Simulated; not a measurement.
# GaP₂H (quintet): from Hartree-Fock to the top rungs, cc-pVDZ

How much of the correlation energy of GaP₂H (quintet) does each wave-function method recover here?

Program: an electronic-structure code, Gaussian basis. Level of theory: cc-pVDZ, core rule «outside noble gas», up to 24 orbitals frozen. These are calculated values, not measurements.

To be run: UHF; CCSD(T) on ROHF; CCSD(T) on UHF; BCCD(T) on ROHF; CISD; CCSDT(Q) on ROHF; CCSDT(Q) on UHF; CASSCF and NEVPT2, 10 electrons in 11 orbitals.

34 further runs of the same task are left out: 5 for a known fault of the program, 19 that didn't finish, 10 set aside as unsound or not needed.

### 1 The system

The geometry is a PBE0/def2-TZVP stationary point (not a proven minimum) of the parent state, kept for this charge and spin. No spin-orbit coupling is included. The filled d shell of Ga may be among the frozen orbitals whatever the setting's name suggests; the logs give the count.

4 atoms, charge 0, spin multiplicity 5.

Atoms are counted from 1 here; the program's logs count them from 0.

Bond lengths: P1–Ga2 2.216 Å, Ga2–P3 2.180 Å, P3–H4 1.433 Å. Angles: P1–Ga2–P3 178.9°, Ga2–P3–H4 85.5°.

In the tables R marks a restricted open-shell determinant and U an unrestricted one; 'valence' is the active space of 10 electrons in 11 orbitals; energies count from the table's Hartree-Fock row.

### 2 UHF

The input, in.yaml:

```yaml
crystal:
  periodic: [false, false, false]
  atoms:
    - {symbol: P, position_ang: [-0.000018, -0.308452, 2.734017]}
    - {symbol: Ga, position_ang: [0.000037, -0.331123, 0.518198]}
    - {symbol: P, position_ang: [-0.000017, -0.395718, -1.660508]}
    - {symbol: H, position_ang: [-0.000002, 1.035293, -1.591708]}
basis:
  gaussian: {orbitals: cc-pVDZ}
magnetization: {spin_polarized: true, initial_magnetization: 4}
hamiltonian: {xc: hf}
output: {orbitals: {seedname: orbitals}}
```

Command:

```
dft run in.yaml --threads 1 --pin off --events-out ev --progress --plain --max-ram 2393MiB
```

Output:

```text
Functional definition: HF
  name "HF"
  cite "Fock, Z. Phys. 61, 126 (1930) doi:10.1007/BF01340294"
  parent pbe
  exchange = exact_x
  correlation = 0
753 factors; integrals over basis functions are off by at most 1.3e-3 eV
mean field evaluation 1: about -70888.7699 eV, gradient 7.9e0 eV
mean field evaluation 2: about -70888.7930 eV, gradient 7.9e0 eV
mean field evaluation 4: about -70889.6187 eV, gradient 1.4e0 eV
mean field evaluation 8: about -70889.5477 eV, gradient 8.1e-1 eV
mean field evaluation 16: about -70890.2592 eV, gradient 1.1e-3 eV
mean field evaluation 32: about -70890.1931 eV, gradient 2.3e-1 eV
mean field evaluation 64: about -70890.1690 eV, gradient 3.2e-1 eV
mean field evaluation 96: about -70890.0989 eV, gradient 8.4e-1 eV
mean field evaluation 128: about -70890.2444 eV, gradient 2.4e-1 eV
mean field evaluation 160: about -70889.5733 eV, gradient 2.5e0 eV
mean field evaluation 192: about -70890.2267 eV, gradient 4.0e-1 eV
mean field evaluation 224: about -70889.6905 eV, gradient 8.7e-1 eV
mean field evaluation 256: about -70890.0260 eV, gradient 1.5e0 eV
mean field -70890.25917292 eV, -2605.1689734615 hartree, gradient 5.5e-6 eV, S^2 6.036104; 6 other end points of the search recorded, 0 dependent functions left out
reference -70890.25917292 eV, -2605.1689734615 hartree; 33, 29 occupied and 35, 39 virtual orbitals, 753 factors
Total energy: -70890.25917292 eV, -2605.1689734615 hartree
```

Wall time 12 s (1 thread of Arm Neoverse V1, shared host).

From the report: ⟨S²⟩ of the determinant 6.036 (pure quintet: 6.00).

### 3 CCSD(T) on ROHF

in.yaml: that of step 2 with these lines changed.

```diff
@@ -9,4 +9,4 @@
   gaussian: {orbitals: cc-pVDZ}
-magnetization: {spin_polarized: true, initial_magnetization: 4}
-hamiltonian: {xc: hf}
-output: {orbitals: {seedname: orbitals}}
+magnetization: {spin_polarized: false, initial_magnetization: 4}
+correlation: {method: ccsd_t, electrons: outside_noble_gas}
+output: {forces: true}
```

Launched as before.

Output (excerpt; [...] marks lines left out):

```text
Functional definition: HF
  name "HF"
  cite "Fock, Z. Phys. 61, 126 (1930) doi:10.1007/BF01340294"
  parent pbe
[...]
753 factors; integrals over basis functions are off by at most 1.3e-3 eV
[...]
mean field -70889.99367591 eV, -2605.1592166263 hartree, gradient 2.6e-6 eV, S^2 6.000000; 15 other end points of the search recorded, 0 dependent functions left out
[...]
determinant -70889.99367591 eV, -2605.1592166263 hartree, with singles and doubles -70897.23575233 eV, -2605.4253580257 hartree
determinant -70889.66044412 eV, -2605.1469705837 hartree, with singles and doubles -70896.94417930 eV, -2605.4146429146 hartree
determinant -70887.71557209 eV, -2605.0754978550 hartree, with singles and doubles -70895.18568761 eV, -2605.3500195370 hartree
determinant -70887.60383702 eV, -2605.0713916669 hartree, with singles and doubles -70895.52837736 eV, -2605.3626131530 hartree
[...]
24 core orbitals not correlated: weight in the atoms' cores, before any rotation towards them, 0.994 or more for the frozen orbitals, at most 0.006 for the correlated occupied ones
reference -70889.99367591 eV, -2605.1592166263 hartree; 9, 5 occupied and 35, 39 virtual orbitals, 753 factors
second order -5.89723901 eV of doubles, -0.14975735 eV of singles
cycle   1  -7.24539583 eV  change   -3.9e-7 eV  update   3.3e-6
[...]
cycle  12  -7.24539465 eV  change    3.0e-8 eV  update   8.9e-8
perturbative correction -0.23626729 eV, -0.0086826627 hartree
[...]
Total energy: -70897.47533785 eV, -2605.4341626312 hartree
Atom 0 at    -0.000018    -0.308452     2.734017 Å, force    -0.000125    -0.575306     2.780678 eV/Å
Atom 1 at     0.000037    -0.331123     0.518198 Å, force     0.000250     0.964183     0.154993 eV/Å
Atom 2 at    -0.000017    -0.395718    -1.660508 Å, force    -0.000159    -0.416224    -2.461661 eV/Å
Atom 3 at    -0.000002     1.035293    -1.591708 Å, force     0.000034     0.027348    -0.474010 eV/Å
Dipole moment:    -0.000014    -0.058891    -0.018607 e Å
```

Run time: 53 s. Hardware: 1 thread of Arm Neoverse V1, shared host.

From the report: correlation -7.4817 eV; T1 0.027; largest double amplitude 0.05.

### 4 CCSD(T) on UHF

in.yaml: that of step 3 with these lines changed.

```diff
@@ -9,3 +9,3 @@
   gaussian: {orbitals: cc-pVDZ}
-magnetization: {spin_polarized: false, initial_magnetization: 4}
+magnetization: {spin_polarized: true, initial_magnetization: 4}
 correlation: {method: ccsd_t, electrons: outside_noble_gas}
```

The command is unchanged.

Output (excerpt; [...] marks lines left out):

```text
Functional definition: HF
  name "HF"
  cite "Fock, Z. Phys. 61, 126 (1930) doi:10.1007/BF01340294"
  parent pbe
[...]
753 factors; integrals over basis functions are off by at most 1.3e-3 eV
[...]
mean field -70890.25917292 eV, -2605.1689734615 hartree, gradient 2.6e-6 eV, S^2 6.036104; 22 other end points of the search recorded, 0 dependent functions left out
determinant -70890.25917292 eV, -2605.1689734615 hartree, with singles and doubles -70897.24962818 eV, -2605.4258679537 hartree
determinant -70890.00288436 eV, -2605.1595550303 hartree, with singles and doubles -70896.95559329 eV, -2605.4150623711 hartree
determinant -70889.55641012 eV, -2605.1431474046 hartree, with singles and doubles -70896.86639394 eV, -2605.4117843551 hartree
determinant -70888.10859368 eV, -2605.0899411320 hartree, with singles and doubles -70895.80809549 eV, -2605.3728926046 hartree
[...]
24 core orbitals not correlated: weight in the atoms' cores, before any rotation towards them, 0.995 or more for the frozen orbitals, at most 0.006 for the correlated occupied ones
reference -70890.25917292 eV, -2605.1689734615 hartree; 9, 5 occupied and 35, 39 virtual orbitals, 753 factors
second order -5.72641706 eV of doubles, -0.00000000 eV of singles
cycle   1  -6.99087805 eV  change   -9.8e-8 eV  update   3.1e-6
[...]
cycle   3  -6.99087677 eV  change    1.0e-8 eV  update   9.5e-8
perturbative correction -0.23000716 eV, -0.0084526072 hartree
[...]
Total energy: -70897.48005686 eV, -2605.4343360515 hartree
Atom 0 at    -0.000018    -0.308452     2.734017 Å, force    -0.000121    -0.560106     2.767987 eV/Å
Atom 1 at     0.000037    -0.331123     0.518198 Å, force     0.000242     0.926647     0.155623 eV/Å
Atom 2 at    -0.000017    -0.395718    -1.660508 Å, force    -0.000154    -0.398646    -2.440102 eV/Å
Atom 3 at    -0.000002     1.035293    -1.591708 Å, force     0.000033     0.032105    -0.483508 eV/Å
Dipole moment:    -0.000013    -0.053327    -0.019827 e Å
```

Run time: 61 s. Hardware: 1 thread of Arm Neoverse V1, shared host.

From the report: ⟨S²⟩ of the determinant 6.036 (pure quintet: 6.00); correlation -7.2209 eV; T1 0.018; largest double amplitude 0.05.

### 5 BCCD(T) on ROHF

in.yaml: that of step 4 with these lines changed.

```diff
@@ -9,4 +9,3 @@
   gaussian: {orbitals: cc-pVDZ}
-magnetization: {spin_polarized: true, initial_magnetization: 4}
-correlation: {method: ccsd_t, electrons: outside_noble_gas}
-output: {forces: true}
+magnetization: {spin_polarized: false, initial_magnetization: 4}
+correlation: {method: bccd_t, electrons: outside_noble_gas}
```

Launched as before.

Output (excerpt; [...] marks lines left out):

```text
Functional definition: HF
  name "HF"
  cite "Fock, Z. Phys. 61, 126 (1930) doi:10.1007/BF01340294"
  parent pbe
[...]
753 factors; integrals over basis functions are off by at most 1.3e-3 eV
[...]
mean field -70889.99367591 eV, -2605.1592166263 hartree, gradient 2.6e-6 eV, S^2 6.000000; 15 other end points of the search recorded, 0 dependent functions left out
[...]
determinant -70889.99367591 eV, -2605.1592166263 hartree, with singles and doubles -70897.23575233 eV, -2605.4253580257 hartree
determinant -70889.66044412 eV, -2605.1469705837 hartree, with singles and doubles -70896.94417930 eV, -2605.4146429146 hartree
determinant -70887.71557209 eV, -2605.0754978550 hartree, with singles and doubles -70895.18568761 eV, -2605.3500195370 hartree
determinant -70887.60383702 eV, -2605.0713916669 hartree, with singles and doubles -70895.52837736 eV, -2605.3626131530 hartree
determinant -70886.87088003 eV, -2605.0444559945 hartree, with singles and doubles -70894.30981674 eV, -2605.3178318762 hartree
determinant -70889.99367591 eV, -2605.1592166263 hartree, with singles and doubles -70897.23907135 eV, -2605.4254799975 hartree
determinant -70889.66044412 eV, -2605.1469705837 hartree, with singles and doubles -70896.94524605 eV, -2605.4146821170 hartree
24 core orbitals not correlated: weight in the atoms' cores, before any rotation towards them, 0.994 or more for the frozen orbitals, at most 0.006 for the correlated occupied ones
reference -70889.99367591 eV, -2605.1592166263 hartree; 9, 5 occupied and 35, 39 virtual orbitals, 753 factors
second order -5.89723901 eV of doubles, -0.14975735 eV of singles
cycle   1  -7.24672704 eV  change   -1.3e-3 eV  update   8.8e-3
[...]
cycle  14  -7.24269915 eV  change   -3.7e-7 eV  update   8.4e-6
perturbative correction -0.23953088 eV, -0.0088025975 hartree
Total energy: -70897.47590594 eV, -2605.4341835082 hartree
```

Run time: 41 s. Hardware: 1 thread of Arm Neoverse V1, shared host.

From the report: correlation -7.4822 eV; largest double amplitude 0.05.

### 6 CISD

in.yaml: that of step 5 with these lines changed.

```diff
@@ -10,2 +10,2 @@
 magnetization: {spin_polarized: false, initial_magnetization: 4}
-correlation: {method: bccd_t, electrons: outside_noble_gas}
+correlation: {active_space: {ras: {orbitals: [5, 4, 35], electrons: 14, max_holes: 2, max_particles: 2}, fixed_orbitals: true}}
```

The command is unchanged.

Output:

```text
Functional definition: HF
  name "HF"
  cite "Fock, Z. Phys. 61, 126 (1930) doi:10.1007/BF01340294"
  parent pbe
  exchange = exact_x
  correlation = 0
753 factors; integrals over basis functions are off by at most 1.3e-3 eV
mean field evaluation 1: about -70888.7848 eV, gradient 8.6e0 eV
mean field evaluation 2: about -70888.8050 eV, gradient 8.6e0 eV
mean field evaluation 4: about -70889.4651 eV, gradient 1.7e0 eV
mean field evaluation 8: about -70889.7800 eV, gradient 1.3e0 eV
mean field evaluation 16: about -70889.9937 eV, gradient 3.5e-3 eV
mean field evaluation 32: about -70889.9148 eV, gradient 5.7e-1 eV
mean field evaluation 64: about -70889.9935 eV, gradient 6.1e-2 eV
mean field -70889.99367591 eV, -2605.1592166263 hartree, gradient 2.6e-6 eV, S^2 6.000000; 10 other end points of the search recorded, 0 dependent functions left out
reference -70889.99367591 eV, -2605.1592166263 hartree; 33, 29 occupied and 35, 39 virtual orbitals, 753 factors
state -70896.48266253 eV, -2605.3976824860 hartree
Total energy: -70896.48266253 eV, -2605.3976824860 hartree
```

Run time: 52 s. Hardware: 1 thread of Arm Neoverse V1, shared host.

From the report: 818,766 determinants.

### 7 CCSDT(Q) on ROHF

in.yaml: that of step 6 with these lines changed.

```diff
@@ -10,2 +10,2 @@
 magnetization: {spin_polarized: false, initial_magnetization: 4}
-correlation: {active_space: {ras: {orbitals: [5, 4, 35], electrons: 14, max_holes: 2, max_particles: 2}, fixed_orbitals: true}}
+correlation: {method: ccsdt_q, electrons: outside_noble_gas}
```

The command is unchanged.

Output (excerpt; [...] marks lines left out):

```text
Functional definition: HF
  name "HF"
  cite "Fock, Z. Phys. 61, 126 (1930) doi:10.1007/BF01340294"
  parent pbe
[...]
1329 factors; integrals over basis functions are off by at most 2.4e-7 eV
[...]
mean field -70889.99387018 eV, -2605.1592237655 hartree, gradient 3.4e-6 eV, S^2 6.000000; 15 other end points of the search recorded, 0 dependent functions left out
[...]
determinant -70889.99387018 eV, -2605.1592237655 hartree, with singles and doubles -70897.23596568 eV, -2605.4253658660 hartree
determinant -70889.66064380 eV, -2605.1469779220 hartree, with singles and doubles -70896.94439765 eV, -2605.4146509389 hartree
determinant -70887.71576837 eV, -2605.0755050680 hartree, with singles and doubles -70895.18590248 eV, -2605.3500274333 hartree
determinant -70887.60403736 eV, -2605.0713990292 hartree, with singles and doubles -70895.52859527 eV, -2605.3626211609 hartree
determinant -70886.87109658 eV, -2605.0444639523 hartree, with singles and doubles -70894.31000271 eV, -2605.3178387103 hartree
determinant -70889.99387018 eV, -2605.1592237655 hartree, with singles and doubles -70897.23928467 eV, -2605.4254878368 hartree
determinant -70889.66064380 eV, -2605.1469779220 hartree, with singles and doubles -70896.94546502 eV, -2605.4146901640 hartree
24 core orbitals not correlated: weight in the atoms' cores, before any rotation towards them, 0.994 or more for the frozen orbitals, at most 0.006 for the correlated occupied ones
reference -70889.99387018 eV, -2605.1592237655 hartree; 9, 5 occupied and 35, 39 virtual orbitals, 1329 factors
second order -5.89726462 eV of doubles, -0.14975840 eV of singles
cycle   1  -6.92026087 eV  change   -8.7e-1 eV  update   8.9e-2
[...]
cycle  32  -7.53329432 eV  change   -7.4e-7 eV  update   9.9e-7
perturbative correction -0.01769663 eV, -0.0006503393 hartree
Total energy: -70897.54486114 eV, -2605.4367175650 hartree
```

Run time: 4.8 min. Hardware: 1 thread of Arm Neoverse V1, shared host; peak memory 0.99 GiB.

From the report: correlation -7.5510 eV; T1 0.033; largest double amplitude 0.07.

### 8 CCSDT(Q) on UHF

in.yaml: that of step 7 with these lines changed.

```diff
@@ -9,3 +9,3 @@
   gaussian: {orbitals: cc-pVDZ}
-magnetization: {spin_polarized: false, initial_magnetization: 4}
+magnetization: {spin_polarized: true, initial_magnetization: 4}
 correlation: {method: ccsdt_q, electrons: outside_noble_gas}
```

The command is unchanged.

Output (excerpt; [...] marks lines left out):

```text
Functional definition: HF
  name "HF"
  cite "Fock, Z. Phys. 61, 126 (1930) doi:10.1007/BF01340294"
  parent pbe
[...]
1329 factors; integrals over basis functions are off by at most 2.4e-7 eV
[...]
mean field -70890.25937006 eV, -2605.1689807060 hartree, gradient 1.8e-6 eV, S^2 6.036105; 24 other end points of the search recorded, 0 dependent functions left out
determinant -70890.25937006 eV, -2605.1689807060 hartree, with singles and doubles -70897.24984189 eV, -2605.4258758077 hartree
determinant -70890.00308673 eV, -2605.1595624675 hartree, with singles and doubles -70896.95581225 eV, -2605.4150704176 hartree
determinant -70889.55661335 eV, -2605.1431548733 hartree, with singles and doubles -70896.86661388 eV, -2605.4117924379 hartree
determinant -70888.10878490 eV, -2605.0899481592 hartree, with singles and doubles -70895.80830239 eV, -2605.3729002080 hartree
[...]
determinant -70890.25937006 eV, -2605.1689807060 hartree, with singles and doubles -70897.25026464 eV, -2605.4258913433 hartree
determinant -70890.00308673 eV, -2605.1595624675 hartree, with singles and doubles -70896.95653359 eV, -2605.4150969264 hartree
determinant -70889.55661335 eV, -2605.1431548733 hartree, with singles and doubles -70896.85777325 eV, -2605.4114675509 hartree
24 core orbitals not correlated: weight in the atoms' cores, before any rotation towards them, 0.995 or more for the frozen orbitals, at most 0.006 for the correlated occupied ones
reference -70890.25937006 eV, -2605.1689807060 hartree; 9, 5 occupied and 35, 39 virtual orbitals, 1329 factors
second order -5.72644013 eV of doubles, -0.00000000 eV of singles
cycle   1  -6.61680611 eV  change   -8.9e-1 eV  update   9.3e-2
[...]
cycle  33  -7.27324310 eV  change   -2.4e-7 eV  update   1.7e-6
perturbative correction -0.01761340 eV, -0.0006472805 hartree
Total energy: -70897.55022656 eV, -2605.4369147405 hartree
```

Wall time 4.8 min (1 thread of Arm Neoverse V1, shared host); peak memory 0.78 GiB.

From the report: ⟨S²⟩ of the determinant 6.036 (pure quintet: 6.00); correlation -7.2909 eV; T1 0.020; largest double amplitude 0.06.

### 9 CASSCF and NEVPT2, 10 electrons in 11 orbitals

in.yaml: that of step 8 with these lines changed.

```diff
@@ -9,3 +9,3 @@
   gaussian: {orbitals: cc-pVDZ}
-magnetization: {spin_polarized: true, initial_magnetization: 4}
-correlation: {method: ccsdt_q, electrons: outside_noble_gas}
+magnetization: {spin_polarized: false, initial_magnetization: 4}
+correlation: {method: sc_nevpt2, electrons: outside_noble_gas, active_space: {window: {electrons: 10, orbitals: 11}, shells: [{species: Ga, l: s, shell: 4}, {species: Ga, l: p, shell: 4}, {species: H, l: s, shell: 1}, {species: P, l: p, shell: 3}]}}
```

The command is unchanged.

Output (excerpt; [...] marks lines left out):

```text
Functional definition: HF
  name "HF"
  cite "Fock, Z. Phys. 61, 126 (1930) doi:10.1007/BF01340294"
  parent pbe
[...]
1329 factors; integrals over basis functions are off by at most 2.4e-7 eV
[...]
mean field -70889.99387018 eV, -2605.1592237655 hartree, gradient 3.4e-6 eV, S^2 6.000000; 10 other end points of the search recorded, 0 dependent functions left out
reference -70889.99387018 eV, -2605.1592237655 hartree; 33, 29 occupied and 35, 39 virtual orbitals, 1329 factors
state -70891.32705768 eV, -2605.2082175022 hartree
state -70891.32705768 eV, -2605.2082175022 hartree; corrected -70896.21443936 eV, -2605.3878254665 hartree
Total energy: -70896.21443936 eV, -2605.3878254665 hartree
Checks for a lower state left out: starts, orbital_swaps
```

Run time: 34 s. Hardware: 1 thread of Arm Neoverse V1, shared host.

From the report: 54,450 determinants; active occupations 1.97, 1.97, 1.96, 1.00, 1.00, 1.00, 0.99, 0.05, 0.03, 0.02, 0.01.

### 10 How many determinants matter

Natural occupations of the CASSCF valence state about the gap (report; correlated orbitals 1 to 10): 1.974, 1.967, 1.962, 1.005, 0.999, 0.995, 0.991, 0.048, 0.027, 0.019. The count of effectively unpaired electrons, Σ n²(2 − n)², is 4.03; a single determinant of this spin has 4.

### 11 Misses and costs

The yardstick is UCCSDT(Q), where the cluster series has nearly closed. Rows without a time come out of other runs: HF, MP2 and CCSD of CCSD(T), CCSDT of CCSDT(Q), CASSCF and MRCISD of the multireference runs. The times of RCCSD(T), UCCSD(T) include forces.

Differences are taken before rounding.

```
        method  energy from the lowest RHF (meV)  from UCCSDT(Q) (meV)     time
           RHF                               0.0               +7556.6         
           UHF                            -265.5               +7291.1         
          RMP2                           -6047.0               +1509.6         
          UMP2                           -5991.9               +1564.6         
         RCCSD                           -7245.4                +311.2         
         UCCSD                           -7256.4                +300.2         
      RCCSD(T)                           -7481.7                 +74.9     53 s
      UCCSD(T)                           -7486.4                 +70.2     61 s
       BCCD(T)                           -7482.2                 +74.3     41 s
        RCCSDT                           -7533.5                 +23.1         
        UCCSDT                           -7538.9                 +17.6         
     RCCSDT(Q)                           -7551.2                  +5.4  4.8 min
     UCCSDT(Q)                           -7556.6                     0  4.8 min
CASSCF valence                           -1333.4               +6223.2         
NEVPT2 valence                           -6220.8               +1335.8     34 s
```

Among the levels timed on like hardware and quicker than the yardstick, those that no quicker one beats, quickest first: NEVPT2 valence (34 s, +1335.8 meV); BCCD(T) (41 s, +74.3 meV); UCCSD(T) (61 s, +70.2 meV).

Not comparable, so not listed: CISD (they don't share determinant, frozen orbitals or solution with the rows shown, or repeat one).

### 12 Results

| quantity | value |
| --- | --- |
| UCCSDT(Q) below the RHF energy | -7.5566 eV |
| RMP2 from UCCSDT(Q) | +1509.6 meV |
| UMP2 from UCCSDT(Q) | +1564.6 meV |
| RCCSD from UCCSDT(Q) | +311.2 meV |
| RCCSD(T) from UCCSDT(Q) | +74.9 meV |
| UCCSD(T) from UCCSDT(Q) | +70.2 meV |
| RCCSDT(Q) from UCCSDT(Q) | +5.4 meV |
| NEVPT2 valence from UCCSDT(Q) | +1335.8 meV |
| levels within 1 kcal/mol (43 meV) | RCCSDT, UCCSDT, RCCSDT(Q) |
| T1 diagnostic | 0.027 |
| effectively unpaired electrons | 4.03 |

RCCSD(T) misses by +74.9 meV, 1.0 % of the correlation energy. One determinant dominates. These misses are within one basis, not against nature; the frozen cores of restricted and unrestricted runs differ, which can shift their rows.

UCCSD(T) reaches 70.2 meV from the reference in 61 s, where UCCSDT(Q) took 4.8 min; the quickest level in the cost chart, NEVPT2 valence, takes 34 s and misses by 1335.8 meV.
